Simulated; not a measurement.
# Rb3N: a trial structure relaxed, part 2 of 2

Aim: relax a trial structure of Rb3N and see where it ends.

DFT PBE, scalar-relativistic, plane waves, PAW. The steps go on from the part before.

## (5) Relaxation repeated from the relaxed cell

input.yaml reads:

```yaml
crystal:
  lattice:
    - [5.2585290278, 0.0, 0.0]
    - [0.0, 5.2585290278, 0.0]
    - [0.0, 0.0, 5.2585290278]
  atoms:
    - { symbol: Rb, position: [0.5, 0.0, 0.5] }
    - { symbol: Rb, position: [0.0, 0.5, 0.5] }
    - { symbol: Rb, position: [0.5, 0.5, 0.0] }
    - { symbol: "N", position: [0.0, 0.0, 0.0], spin: 0.97 }
basis:
  ecutwfc: 420
kpoints:
  mp_grid: { grid: [10, 10, 10] }
hamiltonian:
  xc: pbe
scf:
  occupations: { method: gaussian, width: 0.1 }
output:
  forces: true
  stress: true
  eigenvalues: true
  populations: true
  write_density: true
  write_potential: true
  elf: true
  volumetric_format: npy
magnetization:
  spin_polarized: true
relax:
  adjacent_minimum: "off"
  f_tol: 0.01
  max_steps: 80
  cell: { stress_tol: 0.05 }
```

Command:

```sh
> dft run input.yaml --threads 1 --pin off --max-ram 2048MiB --backend cpu --events-out ev --progress --plain --runs-dir out
```

What it wrote, shortened:

```text
Warning: RAYON_NUM_THREADS=1 ignored (pool sized by the plan → 1); use --threads N
[...]
Pseudopotentials: kind: paw
Pseudopotential: Rb, paw, valence charge 9, recommended cutoff 420 eV (normal), Rb.paw
Pseudopotential: N, paw, valence charge 5, recommended cutoff 420 eV (normal), N.paw
Functional definition: PBE
[...]
Crystal: 4 atoms, lattice volume = 145.410 Å³
[...]
    - [5.2585290278, 0.0, 0.0]
    - [0.0, 5.2585290278, 0.0]
    - [0.0, 0.0, 5.2585290278]
  atoms:
    - { symbol: Rb, position: [0.5, 0.0, 0.5] }
    - { symbol: Rb, position: [0.0, 0.5, 0.5] }
    - { symbol: Rb, position: [0.5, 0.5, 0.0] }
    - { symbol: N, position: [0.0, 0.0, 0.0] }
--- Löwdin populations: 4 sites ---
  site symbol       q [e]    m [muB]
     0     Rb      8.4576    -0.0273
     1     Rb      8.4576    -0.0273
     2     Rb      8.4576    -0.0273
     3      N      6.1120     0.9715
  spilling = 0.016100 (of n_electrons = 32.000000)
```

It took 46 s on 1 thread of Arm Neoverse V2, shared host; peak memory 0.54 GiB.

The steps of the relaxation:

| step | energy from step 1 (eV/cell) | largest force component (eV/Å) | pressure (GPa) | volume (Å³) |
| --- | --- | --- | --- | --- |
| 1 | 0.0000 | 0.0000 | 0.02 | 145.41 |
| 2 | 0.0000 | 0.0000 | 0.02 | 145.41 |

Step 1 is the start. Step 2 repeats the geometry before it on a plane-wave basis chosen anew for that cell, so its energy need not be comparable with the rows above.

|  | before | after | change |
| --- | --- | --- | --- |
| a (Å) | 5.259 | 5.259 | 0.0 % |
| b (Å) | 5.259 | 5.259 | 0.0 % |
| c (Å) | 5.259 | 5.259 | 0.0 % |
| volume (Å³/atom) | 36.35 | 36.35 | 0.0 % |
| shortest distance (Å) | 3.718 | 3.718 | 0.0 % |
| space group (0.01 Å) | Pm-3m | Pm-3m | same |

The run keeps the 48 symmetry operations of the start, so it could not have lowered the symmetry.

By site:

```
atom  moment in the atom's sphere (μB)  Löwdin electrons
 Rb1                              0.02              8.46
 Rb2                              0.02              8.46
 Rb3                              0.02              8.46
  N4                              0.88              6.11
```

The Löwdin counts miss 0.52 of the 32 electrons, which the atomic orbitals do not span, so they are no charges.

Density in a lattice plane of the grid's cell (edges 5.26 and 5.26 Å, at 0.000 of the third edge), which holds Rb and N.

Ten even steps from '0' (0.02 e/Å³) to '9' (3.46 e/Å³):
```
985210000000000000001258
543100000000000000000134
111000000000000000000011
000000000000000000000000
000000000000000000000000
000000000001110000000000
000000000123332100000000
000000001345554310000000
000000002455455420000000
000000012554345521000000
000000002455455420000000
000000001345554310000000
000000000123332100000000
000000000001110000000000
000000000000000000000000
000000000000000000000000
111000000000000000000011
543100000000000000000134
985210000000000000001258
997310000000000000001379
```
Columns run along the first of these edges and rows up along the second, over one cell in 24 and 20 even steps from the bottom left corner. Atoms in the plane (fractional): Rb at (0.50, 0.50), N at (0.00, 0.00).

ELF in the same plane.

Ten even steps from ' ' (0.02) to '@' (0.88):
```
==**%%@@%%##++==::....      ....::==++##%%@@%%**
%%@@@@@@%%**++--....          ....--++**%%@@@@@@
@@@@%%%%##++--..                  ..--++##%%%%@@
%%####**++--..                      ..--++**####
**++++==::..      ..--======--..      ..::==++++
==----::..      ::++##%%@@%%##++::      ..::----
::::....      --**@@@@@@@@@@@@@@**--      ....::
....        ::**@@@@@@@@%%@@@@@@@@**::        ..
            ==%%@@@@%%==::==%%@@@@%%==          
          ..==%%@@@@##..  ..##@@@@%%==..        
            ==%%@@@@%%==::==%%@@@@%%==          
....        ::**@@@@@@@@%%@@@@@@@@**::        ..
::::....      --**@@@@@@@@@@@@@@**--      ....::
==----::..      ::++##%%@@%%##++::      ..::----
**++++==::..      ..--======--..      ..::==++++
%%####**++--..                      ..--++**####
@@@@%%%%##++--..                  ..--++##%%%%@@
%%@@@@@@%%**++--....          ....--++**%%@@@@@@
==**%%@@%%##++==::....      ....::==++##%%@@%%**
  --##@@%%##**==--::..      ..::--==**##%%@@##--
```
Columns run along the first of these edges and rows up along the second, over one cell in 24 and 20 even steps from the bottom left corner. Atoms in the plane (fractional): Rb at (0.50, 0.50), N at (0.00, 0.00).

Both are smooth fields of the valence electrons: close to the nuclei they are not physical.

Spin density (up less down) in a lattice plane of the grid's cell (edges 5.26 and 5.26 Å, at 0.000 of the third edge), which holds Rb and N.

Ten even steps from '0' (0.00 e/Å³) to '9' (0.59 e/Å³):
```
985210000000000000001258
543100000000000000000134
111000000000000000000011
000000000000000000000000
000000000000000000000000
000000000000000000000000
000000000000000000000000
000000000000000000000000
000000000000000000000000
000000000000000000000000
000000000000000000000000
000000000000000000000000
000000000000000000000000
000000000000000000000000
000000000000000000000000
000000000000000000000000
111000000000000000000011
543100000000000000000134
985210000000000000001258
997310000000000000001379
```
Columns run along the first of these edges and rows up along the second, over one cell in 24 and 20 even steps from the bottom left corner. Atoms in the plane (fractional): Rb at (0.50, 0.50), N at (0.00, 0.00).

Maxima of ELF outside the ion cores: 0.84 in the shell around N, 0.7 Å from N; 0.83 between the atoms, 2.5 Å from Rb.

## (6) A further run, with the input changed

input.yaml reads:

```yaml
crystal:
  lattice:
    - [5.2585290278, 0.0, 0.0]
    - [0.0, 5.2585290278, 0.0]
    - [0.0, 0.0, 5.2585290278]
  atoms:
    - { symbol: Rb, position: [0.5, 0.0, 0.5] }
    - { symbol: Rb, position: [0.0, 0.5, 0.5] }
    - { symbol: Rb, position: [0.5, 0.5, 0.0] }
    - { symbol: "N", position: [0.0, 0.0, 0.0], spin: 0.97 }
basis:
  ecutwfc: "50 eV"
kpoints:
  mp_grid: { grid: [10, 10, 10] }
hamiltonian:
  xc: pbe
scf:
  occupations: { method: gaussian, width: 0.1 }
  max_iter: 80
output:
  forces: true
  eigenvalues: true
  stress: true
magnetization:
  spin_polarized: true
```

Command:

```sh
> dft run input.yaml --threads 1 --pin off --max-ram 2048MiB --backend cpu --events-out ev --progress --plain --runs-dir out
```

What it wrote, shortened:

```text
Warning: basis.ecutwfc = 50 eV is below the records' recommended 420 eV, and the density's cutoff is lower with it unless basis.ecutrho_ratio is high enough to keep the records' density cutoff: compare with a run at a higher cutoff
Warning: RAYON_NUM_THREADS=1 ignored (pool sized by the plan → 1); use --threads N
[...]
[... 4 set-up lines as earlier in the session ...]
[...]
Entropy (-TS):   -0.018660 eV (-4.665 meV/atom)
Fermi energy:    6.954064 eV
[...]
--- Forces (eV/Å), atoms counted from 1 ---
  atom   1  Rb     0.00000000    -0.00000000     0.00000000
  atom   2  Rb     0.00000000     0.00000000     0.00000000
  atom   3  Rb     0.00000000    -0.00000000    -0.00000000
  atom   4  N     -0.00000000     0.00000000    -0.00000000
[...]
--- Stress (GPa, compression-positive) ---
        6.769944       0.000000       0.000000
        0.000000       6.769944       0.000000
        0.000000       0.000000       6.769944
  P = ⅓ Tr σ = 6.7699 GPa (67.699 kbar)
--- Band table (eV; the first three rows and the last of 112) ---
[... band rows left out ...]
[...]
```

Run time: 4 s. Hardware: 1 thread of Arm Neoverse V2, shared host; peak memory 0.24 GiB.

## (7) Checking the result

The run converged and reported no error, with warnings (cutoff below recommended). Its log warns: «basis.ecutwfc = 50 eV is below the records' recommended 420 eV ...»

In the input, basis.ecutwfc is 50 eV. The cutoff lies far under what these potentials need. The potentials' recommended cutoff is 420 eV.

The way back: set basis.ecutwfc to 420.

```
    run     ending   energy change  pressure (GPa)  gap (eV)  abs. moment (μB)  force (eV/Å)  cycles  time
 step 5  converged               0             0.0      0.00              1.31          0.00       -  46 s
altered  converged  +42.23 eV/atom             6.8      0.00              0.48          0.00      37   4 s
```

Changing the cutoff moves the energy by +42.23 eV/atom, and the pressure goes from 0.0 to 6.8 GPa and the absolute moment goes from 1.31 to 0.48 μB. The lower cutoff gives the higher energy: the smaller basis describes the state less well. The log warns that the cutoff is under what these potentials recommend, so the shift is basis error.

## (8) Results

This closing draws on all 2 parts. Changes of volume or cell count from the first structure of part 1.

```
                                                              quantity                                                                      value
                                symmetry at the end (tolerance 0.05 Å)                                                space group Pm-3m (No. 221)
                                                     conventional cell  a = 5.259 Å, b = 5.259 Å, c = 5.259 Å, α = 90.00°, β = 90.00°, γ = 90.00°
                                                                volume                                                              36.35 Å³/atom
energy over the elements (uncorrected; H, N, O, F and Cl as molecules)                                                              +0.99 eV/atom
                                                       gap on the mesh                                                               none (metal)
                                                          total moment                                                               1.05 μB/cell
```

**Reading.** The space group Pm-3m (No. 221) is kept, and the volume per atom grows by 7.9 % from the first guess. The formation energy is positive, so the separate elements lie lower. No finished test with a distortion of lower symmetry is shown, so the end may be a saddle point. Other magnetic orders were not searched.
